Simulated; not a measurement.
# GaH3 (triplet): PBE, r2SCAN, PBE0, B3LYP, BHLYP over vertical spin and charge gaps and displaced geometries, cc-pVDZ

How well do these functionals follow the top wave-function level for GaH3 (triplet) over vertical spin and charge gaps and displaced geometries?

Method: cc-pVDZ, all electrons in the functionals; program: unnamed code, Gaussian basis.

Plan: PBE, r2SCAN, PBE0, B3LYP, BHLYP, at charge 0, triplet; charge 0, singlet; charge 0, quintet; charge 1, doublet; charge 1, quartet; displaced geometry v1; displaced geometry v2 (not every functional at every point).

25 further runs of the same task are left out: 5 for a known fault of the program, 7 that didn't finish, 13 set aside as unsound or not needed.

## Step 1: The system

The geometry is a PBE0/def2-TZVP stationary point (not a proven minimum). No spin-orbit coupling is included. The filled d shell of Ga may be among the frozen orbitals whatever the setting's name suggests; the logs give the count.

4 atoms, charge 0, spin multiplicity 3.

Atoms are counted from 1 here; the program's logs count them from 0.

Bond lengths: Ga1–H2 1.585 Å, Ga1–H3 1.955 Å, Ga1–H4 1.955 Å, H3–H4 0.811 Å. Angles: H2–Ga1–H3 100.5°, H2–Ga1–H4 100.5°, H3–Ga1–H4 23.9°, Ga1–H3–H4 78.0°, Ga1–H4–H3 78.0°.

No dispersion term is added. B3LYP takes the VWN-RPA correlation.

The geometry shown and the zero of energy belong to the point charge 0, triplet. The yardstick, FCI, and other wave-function levels (R restricted, U unrestricted, valence and pair active spaces) come from earlier runs.

## Step 2: PBE, charge 0, triplet

File in.yaml:

```yaml
crystal:
  periodic: [false, false, false]
  atoms:
    - {symbol: Ga, position_ang: [0.000000, 0.027726, -0.045695]}
    - {symbol: H, position_ang: [0.000000, -1.477599, -0.541473]}
    - {symbol: H, position_ang: [0.405418, -0.220158, 1.851181]}
    - {symbol: H, position_ang: [-0.405418, -0.220158, 1.851181]}
basis:
  gaussian: {orbitals: cc-pVDZ}
magnetization: {spin_polarized: true, initial_magnetization: 2}
hamiltonian: {xc: {name: PBE}}
output: {orbitals: {seedname: orbitals}}
```

On the command line:

```sh
dft run in.yaml --threads 1 --pin off --events-out ev --progress --plain --max-ram 2393MiB
```

Output, cut to the lines that bear on the results:

```text
Functional definition: PBE
  name "PBE"
  cite "Perdew, Burke & Ernzerhof, Phys. Rev. Lett. 77, 3865 (1996) doi:10.1103/PhysRevLett.77.3865"
  parent pbe
[...]
452 factors; integrals over basis functions are off by at most 9.1e-4 eV
[...]
mean field -52414.13807462 eV, -1926.1840466635 hartree, gradient 1.2e-5 eV, S^2 2.002180; 0 other end points of the search recorded, 0 dependent functions left out
reference -52414.13811108 eV, -1926.1840480033 hartree; 18, 16 occupied and 24, 26 virtual orbitals, 452 factors
Total energy: -52414.13811108 eV, -1926.1840480033 hartree
```

It took 0.6 s on 1 thread of Intel Xeon 6975P-C, shared host.

From the report: ⟨S²⟩ of the determinant 2.002 (pure triplet: 2.00).

## Step 3: PBE, charge 0, singlet

in.yaml, as its differences from that of step 2:

```diff
@@ -9,3 +9,3 @@
   gaussian: {orbitals: cc-pVDZ}
-magnetization: {spin_polarized: true, initial_magnetization: 2}
+magnetization: {spin_polarized: true, initial_magnetization: 0}
 hamiltonian: {xc: {name: PBE}}
```

The command is unchanged.

Output, cut to the lines that bear on the results:

```text
Functional definition: PBE
  name "PBE"
  cite "Perdew, Burke & Ernzerhof, Phys. Rev. Lett. 77, 3865 (1996) doi:10.1103/PhysRevLett.77.3865"
  parent pbe
[...]
452 factors; integrals over basis functions are off by at most 9.1e-4 eV
[...]
mean field -52415.09880328 eV, -1926.2193527906 hartree, gradient 7.1e-6 eV, S^2 0.000000; 4 other end points of the search recorded, 0 dependent functions left out
reference -52415.09883523 eV, -1926.2193539646 hartree; 17, 17 occupied and 25, 25 virtual orbitals, 452 factors
Total energy: -52415.09883523 eV, -1926.2193539646 hartree
```

It took 1.1 s on 1 thread of Intel Xeon 6975P-C, shared host.

From the report: ⟨S²⟩ of the determinant 0.000 (pure singlet: 0.00).

From charge 0, triplet: -22.2 kcal/mol.

## Step 4: PBE, charge 0, quintet

in.yaml, as its differences from that of step 3:

```diff
@@ -9,3 +9,3 @@
   gaussian: {orbitals: cc-pVDZ}
-magnetization: {spin_polarized: true, initial_magnetization: 0}
+magnetization: {spin_polarized: true, initial_magnetization: 4}
 hamiltonian: {xc: {name: PBE}}
```

The command is unchanged.

Output, cut to the lines that bear on the results:

```text
Functional definition: PBE
  name "PBE"
  cite "Perdew, Burke & Ernzerhof, Phys. Rev. Lett. 77, 3865 (1996) doi:10.1103/PhysRevLett.77.3865"
  parent pbe
[...]
452 factors; integrals over basis functions are off by at most 9.1e-4 eV
[...]
mean field -52406.76185690 eV, -1925.9129756621 hartree, gradient 6.8e-5 eV, S^2 6.001897; 0 other end points of the search recorded, 0 dependent functions left out
reference -52406.76189586 eV, -1925.9129770936 hartree; 19, 15 occupied and 23, 27 virtual orbitals, 452 factors
Total energy: -52406.76189586 eV, -1925.9129770936 hartree
```

It took 0.57 s on 1 thread of Intel Xeon 6975P-C, shared host.

From the report: ⟨S²⟩ of the determinant 6.002 (pure quintet: 6.00).

From charge 0, triplet: +170.1 kcal/mol.

## Step 5: PBE, charge 1, doublet

in.yaml, as its differences from that of step 4:

```diff
@@ -9,3 +9,4 @@
   gaussian: {orbitals: cc-pVDZ}
-magnetization: {spin_polarized: true, initial_magnetization: 4}
+total_charge: 1
+magnetization: {spin_polarized: true, initial_magnetization: 1}
 hamiltonian: {xc: {name: PBE}}
```

Same command.

Output, cut to the lines that bear on the results:

```text
Functional definition: PBE
  name "PBE"
  cite "Perdew, Burke & Ernzerhof, Phys. Rev. Lett. 77, 3865 (1996) doi:10.1103/PhysRevLett.77.3865"
  parent pbe
[...]
452 factors; integrals over basis functions are off by at most 9.1e-4 eV
[...]
mean field -52407.43696582 eV, -1925.9377854572 hartree, gradient 6.9e-6 eV, S^2 0.754041; 0 other end points of the search recorded, 0 dependent functions left out
reference -52407.43700084 eV, -1925.9377867443 hartree; 17, 16 occupied and 25, 26 virtual orbitals, 452 factors
Total energy: -52407.43700084 eV, -1925.9377867443 hartree
```

It took 0.57 s on 1 thread of Intel Xeon 6975P-C, shared host.

From the report: ⟨S²⟩ of the determinant 0.754 (pure doublet: 0.75).

From charge 0, triplet: +154.5 kcal/mol.

## Step 6: PBE, charge 1, quartet

in.yaml, as its differences from that of step 5:

```diff
@@ -10,3 +10,3 @@
 total_charge: 1
-magnetization: {spin_polarized: true, initial_magnetization: 1}
+magnetization: {spin_polarized: true, initial_magnetization: 3}
 hamiltonian: {xc: {name: PBE}}
```

Launched as before.

Output, cut to the lines that bear on the results:

```text
Functional definition: PBE
  name "PBE"
  cite "Perdew, Burke & Ernzerhof, Phys. Rev. Lett. 77, 3865 (1996) doi:10.1103/PhysRevLett.77.3865"
  parent pbe
[...]
452 factors; integrals over basis functions are off by at most 9.1e-4 eV
[...]
mean field -52401.65765862 eV, -1925.7253998351 hartree, gradient 1.6e-5 eV, S^2 3.751877; 0 other end points of the search recorded, 0 dependent functions left out
reference -52401.65769710 eV, -1925.7254012490 hartree; 18, 15 occupied and 24, 27 virtual orbitals, 452 factors
Total energy: -52401.65769710 eV, -1925.7254012490 hartree
```

Run time: 0.54 s. Hardware: 1 thread of Intel Xeon 6975P-C, shared host.

From the report: ⟨S²⟩ of the determinant 3.752 (pure quartet: 3.75).

From charge 0, triplet: +287.8 kcal/mol.

## Step 7: PBE, displaced geometry v1

File in.yaml:

```yaml
crystal:
  periodic: [false, false, false]
  atoms:
    - {symbol: Ga, position_ang: [0.000130, 0.027624, -0.044463]}
    - {symbol: H, position_ang: [-0.000704, -1.493844, -0.551395]}
    - {symbol: H, position_ang: [0.452678, -0.177093, 1.798646]}
    - {symbol: H, position_ang: [-0.460935, -0.239907, 1.828449]}
basis:
  gaussian: {orbitals: cc-pVDZ}
magnetization: {spin_polarized: true, initial_magnetization: 2}
hamiltonian: {xc: {name: PBE}}
output: {orbitals: {seedname: orbitals}}
```

Same command.

Output, cut to the lines that bear on the results:

```text
Functional definition: PBE
  name "PBE"
  cite "Perdew, Burke & Ernzerhof, Phys. Rev. Lett. 77, 3865 (1996) doi:10.1103/PhysRevLett.77.3865"
  parent pbe
[...]
452 factors; integrals over basis functions are off by at most 8.8e-4 eV
[...]
mean field -52414.12310423 eV, -1926.1834965120 hartree, gradient 2.4e-5 eV, S^2 2.002161; 0 other end points of the search recorded, 0 dependent functions left out
reference -52414.12314080 eV, -1926.1834978556 hartree; 18, 16 occupied and 24, 26 virtual orbitals, 452 factors
Total energy: -52414.12314080 eV, -1926.1834978556 hartree
```

Run time: 0.54 s. Hardware: 1 thread of Intel Xeon 6975P-C, shared host.

From the report: ⟨S²⟩ of the determinant 2.002 (pure triplet: 2.00).

From charge 0, triplet: +0.3 kcal/mol.

## Step 8: PBE, displaced geometry v2

File in.yaml:

```yaml
crystal:
  periodic: [false, false, false]
  atoms:
    - {symbol: Ga, position_ang: [0.003578, 0.029042, -0.046203]}
    - {symbol: H, position_ang: [-0.161296, -1.467909, -0.530387]}
    - {symbol: H, position_ang: [0.320743, -0.242892, 1.854087]}
    - {symbol: H, position_ang: [-0.406985, -0.298161, 1.872301]}
basis:
  gaussian: {orbitals: cc-pVDZ}
magnetization: {spin_polarized: true, initial_magnetization: 2}
hamiltonian: {xc: {name: PBE}}
output: {orbitals: {seedname: orbitals}}
```

Launched as before.

Output, cut to the lines that bear on the results:

```text
Functional definition: PBE
  name "PBE"
  cite "Perdew, Burke & Ernzerhof, Phys. Rev. Lett. 77, 3865 (1996) doi:10.1103/PhysRevLett.77.3865"
  parent pbe
[...]
450 factors; integrals over basis functions are off by at most 1.2e-3 eV
[...]
mean field -52413.99448714 eV, -1926.1787699210 hartree, gradient 1.0e-5 eV, S^2 2.002241; 0 other end points of the search recorded, 0 dependent functions left out
reference -52413.99452349 eV, -1926.1787712567 hartree; 18, 16 occupied and 24, 26 virtual orbitals, 450 factors
Total energy: -52413.99452349 eV, -1926.1787712567 hartree
```

Run time: 0.61 s. Hardware: 1 thread of Intel Xeon 6975P-C, shared host.

From the report: ⟨S²⟩ of the determinant 2.002 (pure triplet: 2.00).

From charge 0, triplet: +3.3 kcal/mol.

## Step 9: r2SCAN, charge 0, triplet

File in.yaml:

```yaml
crystal:
  periodic: [false, false, false]
  atoms:
    - {symbol: Ga, position_ang: [0.000000, 0.027726, -0.045695]}
    - {symbol: H, position_ang: [0.000000, -1.477599, -0.541473]}
    - {symbol: H, position_ang: [0.405418, -0.220158, 1.851181]}
    - {symbol: H, position_ang: [-0.405418, -0.220158, 1.851181]}
basis:
  gaussian: {orbitals: cc-pVDZ}
magnetization: {spin_polarized: true, initial_magnetization: 2}
hamiltonian: {xc: {name: r2SCAN}}
```

Same command.

Output, cut to the lines that bear on the results:

```text
Functional definition: r2SCAN
  name "r2SCAN"
  cite "Furness, Kaplan, Ning, Perdew & Sun, J. Phys. Chem. Lett. 11, 8208 (2020) doi:10.1021/acs.jpclett.0c02405"
  cite "Furness, Kaplan, Ning, Perdew & Sun, J. Phys. Chem. Lett. 11, 9248 (2020) doi:10.1021/acs.jpclett.0c03077"
  parent r2scan
[...]
452 factors; integrals over basis functions are off by at most 9.1e-4 eV
[...]
mean field -52421.99275500 eV, -1926.4727008433 hartree, gradient 1.6e-5 eV, S^2 2.005031; 0 other end points of the search recorded, 0 dependent functions left out
reference -52421.99276816 eV, -1926.4727013269 hartree; 18, 16 occupied and 24, 26 virtual orbitals, 452 factors
Total energy: -52421.99276816 eV, -1926.4727013269 hartree
```

It took 1.1 s on 1 thread of Intel Xeon 6975P-C, shared host.

From the report: ⟨S²⟩ of the determinant 2.005 (pure triplet: 2.00).

## Step 10: r2SCAN, charge 0, singlet

in.yaml, as its differences from that of step 9:

```diff
@@ -9,3 +9,3 @@
   gaussian: {orbitals: cc-pVDZ}
-magnetization: {spin_polarized: true, initial_magnetization: 2}
+magnetization: {spin_polarized: true, initial_magnetization: 0}
 hamiltonian: {xc: {name: r2SCAN}}
```

The command is unchanged.

Output, cut to the lines that bear on the results:

```text
Functional definition: r2SCAN
  name "r2SCAN"
  cite "Furness, Kaplan, Ning, Perdew & Sun, J. Phys. Chem. Lett. 11, 8208 (2020) doi:10.1021/acs.jpclett.0c02405"
  cite "Furness, Kaplan, Ning, Perdew & Sun, J. Phys. Chem. Lett. 11, 9248 (2020) doi:10.1021/acs.jpclett.0c03077"
  parent r2scan
[...]
452 factors; integrals over basis functions are off by at most 9.1e-4 eV
[...]
mean field -52422.73880619 eV, -1926.5001177189 hartree, gradient 6.8e-6 eV, S^2 0.103607; 9 other end points of the search recorded, 0 dependent functions left out
reference -52422.73881880 eV, -1926.5001181825 hartree; 17, 17 occupied and 25, 25 virtual orbitals, 452 factors
Total energy: -52422.73881880 eV, -1926.5001181825 hartree
```

It took 3.9 s on 1 thread of Intel Xeon 6975P-C, shared host.

From the report: ⟨S²⟩ of the determinant 0.104 (pure singlet: 0.00).

From charge 0, triplet: -17.2 kcal/mol.

## Step 11: r2SCAN, charge 0, quintet

in.yaml, as its differences from that of step 10:

```diff
@@ -9,3 +9,4 @@
   gaussian: {orbitals: cc-pVDZ}
-magnetization: {spin_polarized: true, initial_magnetization: 0}
+magnetization: {spin_polarized: true, initial_magnetization: 4}
 hamiltonian: {xc: {name: r2SCAN}}
+output: {forces: true}
```

Same command.

Output:

```text
Functional definition: r2SCAN
  name "r2SCAN"
  cite "Furness, Kaplan, Ning, Perdew & Sun, J. Phys. Chem. Lett. 11, 8208 (2020) doi:10.1021/acs.jpclett.0c02405"
  cite "Furness, Kaplan, Ning, Perdew & Sun, J. Phys. Chem. Lett. 11, 9248 (2020) doi:10.1021/acs.jpclett.0c03077"
  parent r2scan
  parameter k0 = 0.174
  parameter k1 = 0.065
  parameter a1 = 4.9479
  exchange = r2scan_x(k0 = k0, k1 = k1, a1 = a1)
  correlation = r2scan_c
452 factors; integrals over basis functions are off by at most 9.1e-4 eV
mean field evaluation 1: about -52413.9911 eV, gradient 8.7e0 eV
mean field evaluation 2: about -52413.0284 eV, gradient 1.2e1 eV
mean field evaluation 4: about -52414.7170 eV, gradient 4.4e-1 eV
mean field evaluation 8: about -52414.7153 eV, gradient 8.3e-3 eV
mean field -52414.71534255 eV, -1926.2052608684 hartree, gradient 8.2e-5 eV, S^2 6.003746; 0 other end points of the search recorded, 0 dependent functions left out
the calculation of the forces begins
reference -52414.71535656 eV, -1926.2052613836 hartree; 19, 15 occupied and 23, 27 virtual orbitals, 452 factors
Total energy: -52414.71535656 eV, -1926.2052613836 hartree
Atom 0 at     0.000000     0.027726    -0.045695 Å, force     0.000000     3.142419    -1.391623 eV/Å
Atom 1 at     0.000000    -1.477599    -0.541473 Å, force     0.000000    -2.802556    -0.866624 eV/Å
Atom 2 at     0.405418    -0.220158     1.851181 Å, force     0.285516    -0.169931     1.129123 eV/Å
Atom 3 at    -0.405418    -0.220158     1.851181 Å, force    -0.285516    -0.169931     1.129123 eV/Å
Dipole moment:    -0.000000    -0.375202     0.348396 e Å
```

Run time: 1.2 s. Hardware: 1 thread of Intel Xeon 6975P-C, shared host.

From the report: ⟨S²⟩ of the determinant 6.004 (pure quintet: 6.00).

From charge 0, triplet: +167.8 kcal/mol.

## Step 12: r2SCAN, charge 1, doublet

in.yaml, as its differences from that of step 11:

```diff
@@ -9,4 +9,4 @@
   gaussian: {orbitals: cc-pVDZ}
-magnetization: {spin_polarized: true, initial_magnetization: 4}
+total_charge: 1
+magnetization: {spin_polarized: true, initial_magnetization: 1}
 hamiltonian: {xc: {name: r2SCAN}}
-output: {forces: true}
```

Launched as before.

Output, cut to the lines that bear on the results:

```text
Functional definition: r2SCAN
  name "r2SCAN"
  cite "Furness, Kaplan, Ning, Perdew & Sun, J. Phys. Chem. Lett. 11, 8208 (2020) doi:10.1021/acs.jpclett.0c02405"
  cite "Furness, Kaplan, Ning, Perdew & Sun, J. Phys. Chem. Lett. 11, 9248 (2020) doi:10.1021/acs.jpclett.0c03077"
  parent r2scan
[...]
452 factors; integrals over basis functions are off by at most 9.1e-4 eV
[...]
mean field -52415.14976022 eV, -1926.2212254236 hartree, gradient 6.1e-5 eV, S^2 0.759695; 0 other end points of the search recorded, 0 dependent functions left out
reference -52415.14977290 eV, -1926.2212258896 hartree; 17, 16 occupied and 25, 26 virtual orbitals, 452 factors
Total energy: -52415.14977290 eV, -1926.2212258896 hartree
```

Wall time 1.2 s (1 thread of Intel Xeon 6975P-C, shared host).

From the report: ⟨S²⟩ of the determinant 0.760 (pure doublet: 0.75).

From charge 0, triplet: +157.8 kcal/mol.

## Step 13: r2SCAN, charge 1, quartet

in.yaml, as its differences from that of step 12:

```diff
@@ -10,3 +10,4 @@
 total_charge: 1
-magnetization: {spin_polarized: true, initial_magnetization: 1}
+magnetization: {spin_polarized: true, initial_magnetization: 3}
 hamiltonian: {xc: {name: r2SCAN}}
+output: {forces: true}
```

Launched as before.

Output:

```text
Functional definition: r2SCAN
  name "r2SCAN"
  cite "Furness, Kaplan, Ning, Perdew & Sun, J. Phys. Chem. Lett. 11, 8208 (2020) doi:10.1021/acs.jpclett.0c02405"
  cite "Furness, Kaplan, Ning, Perdew & Sun, J. Phys. Chem. Lett. 11, 9248 (2020) doi:10.1021/acs.jpclett.0c03077"
  parent r2scan
  parameter k0 = 0.174
  parameter k1 = 0.065
  parameter a1 = 4.9479
  exchange = r2scan_x(k0 = k0, k1 = k1, a1 = a1)
  correlation = r2scan_c
452 factors; integrals over basis functions are off by at most 9.1e-4 eV
mean field evaluation 1: about -52408.0818 eV, gradient 1.1e1 eV
mean field evaluation 2: about -52404.5312 eV, gradient 1.9e1 eV
mean field evaluation 4: about -52409.5685 eV, gradient 7.0e-1 eV
mean field evaluation 8: about -52409.5730 eV, gradient 2.2e-2 eV
mean field evaluation 16: about -52409.5730 eV, gradient 8.1e-6 eV
mean field -52409.57297241 eV, -1926.0162822517 hartree, gradient 8.1e-6 eV, S^2 3.753330; 0 other end points of the search recorded, 0 dependent functions left out
the calculation of the forces begins
reference -52409.57298617 eV, -1926.0162827574 hartree; 18, 15 occupied and 24, 27 virtual orbitals, 452 factors
Total energy: -52409.57298617 eV, -1926.0162827574 hartree
Atom 0 at     0.000000     0.027726    -0.045695 Å, force    -0.000000     3.802257     1.698344 eV/Å
Atom 1 at     0.000000    -1.477599    -0.541473 Å, force    -0.000000    -3.531474    -0.649092 eV/Å
Atom 2 at     0.405418    -0.220158     1.851181 Å, force     1.345349    -0.135391    -0.524626 eV/Å
Atom 3 at    -0.405418    -0.220158     1.851181 Å, force    -1.345349    -0.135391    -0.524626 eV/Å
Dipole moment:    -0.000000    -0.417011     0.191058 e Å
```

Wall time 1.4 s (1 thread of Intel Xeon 6975P-C, shared host).

From the report: ⟨S²⟩ of the determinant 3.753 (pure quartet: 3.75).

From charge 0, triplet: +286.4 kcal/mol.

## Step 14: r2SCAN, displaced geometry v1

File in.yaml:

```yaml
crystal:
  periodic: [false, false, false]
  atoms:
    - {symbol: Ga, position_ang: [0.000130, 0.027624, -0.044463]}
    - {symbol: H, position_ang: [-0.000704, -1.493844, -0.551395]}
    - {symbol: H, position_ang: [0.452678, -0.177093, 1.798646]}
    - {symbol: H, position_ang: [-0.460935, -0.239907, 1.828449]}
basis:
  gaussian: {orbitals: cc-pVDZ}
magnetization: {spin_polarized: true, initial_magnetization: 2}
hamiltonian: {xc: {name: r2SCAN}}
```

The command is unchanged.

Output, cut to the lines that bear on the results:

```text
Functional definition: r2SCAN
  name "r2SCAN"
  cite "Furness, Kaplan, Ning, Perdew & Sun, J. Phys. Chem. Lett. 11, 8208 (2020) doi:10.1021/acs.jpclett.0c02405"
  cite "Furness, Kaplan, Ning, Perdew & Sun, J. Phys. Chem. Lett. 11, 9248 (2020) doi:10.1021/acs.jpclett.0c03077"
  parent r2scan
[...]
452 factors; integrals over basis functions are off by at most 8.8e-4 eV
[...]
mean field -52421.95066990 eV, -1926.4711542446 hartree, gradient 6.6e-6 eV, S^2 2.005088; 0 other end points of the search recorded, 0 dependent functions left out
reference -52421.95068309 eV, -1926.4711547290 hartree; 18, 16 occupied and 24, 26 virtual orbitals, 452 factors
Total energy: -52421.95068309 eV, -1926.4711547290 hartree
```

It took 1.1 s on 1 thread of Intel Xeon 6975P-C, shared host.

From the report: ⟨S²⟩ of the determinant 2.005 (pure triplet: 2.00).

From charge 0, triplet: +1.0 kcal/mol.

## Step 15: r2SCAN, displaced geometry v2

File in.yaml:

```yaml
crystal:
  periodic: [false, false, false]
  atoms:
    - {symbol: Ga, position_ang: [0.003578, 0.029042, -0.046203]}
    - {symbol: H, position_ang: [-0.161296, -1.467909, -0.530387]}
    - {symbol: H, position_ang: [0.320743, -0.242892, 1.854087]}
    - {symbol: H, position_ang: [-0.406985, -0.298161, 1.872301]}
basis:
  gaussian: {orbitals: cc-pVDZ}
magnetization: {spin_polarized: true, initial_magnetization: 2}
hamiltonian: {xc: {name: r2SCAN}}
output: {forces: true}
```

Same command.

Output:

```text
Functional definition: r2SCAN
  name "r2SCAN"
  cite "Furness, Kaplan, Ning, Perdew & Sun, J. Phys. Chem. Lett. 11, 8208 (2020) doi:10.1021/acs.jpclett.0c02405"
  cite "Furness, Kaplan, Ning, Perdew & Sun, J. Phys. Chem. Lett. 11, 9248 (2020) doi:10.1021/acs.jpclett.0c03077"
  parent r2scan
  parameter k0 = 0.174
  parameter k1 = 0.065
  parameter a1 = 4.9479
  exchange = r2scan_x(k0 = k0, k1 = k1, a1 = a1)
  correlation = r2scan_c
450 factors; integrals over basis functions are off by at most 1.2e-3 eV
mean field evaluation 1: about -52421.1966 eV, gradient 8.9e0 eV
mean field evaluation 2: about -52421.3728 eV, gradient 7.4e0 eV
mean field evaluation 4: about -52421.8733 eV, gradient 2.6e-1 eV
mean field evaluation 8: about -52421.8711 eV, gradient 3.7e-3 eV
mean field -52421.87110955 eV, -1926.4682304554 hartree, gradient 8.8e-5 eV, S^2 2.005094; 0 other end points of the search recorded, 0 dependent functions left out
the calculation of the forces begins
reference -52421.87112265 eV, -1926.4682309368 hartree; 18, 16 occupied and 24, 26 virtual orbitals, 450 factors
Total energy: -52421.87112265 eV, -1926.4682309368 hartree
Atom 0 at     0.003578     0.029042    -0.046203 Å, force    -0.076503     0.014767    -0.180822 eV/Å
Atom 1 at    -0.161296    -1.467909    -0.530387 Å, force     0.047489     0.007228    -0.006361 eV/Å
Atom 2 at     0.320743    -0.242892     1.854087 Å, force     2.678115     0.081891     0.082025 eV/Å
Atom 3 at    -0.406985    -0.298161     1.872301 Å, force    -2.649101    -0.103887     0.105157 eV/Å
Dipole moment:     0.010183     0.029243     0.193381 e Å
```

Wall time 1.4 s (1 thread of Intel Xeon 6975P-C, shared host).

From the report: ⟨S²⟩ of the determinant 2.005 (pure triplet: 2.00).

From charge 0, triplet: +2.8 kcal/mol.

(Part 1 of 3 ends here.)
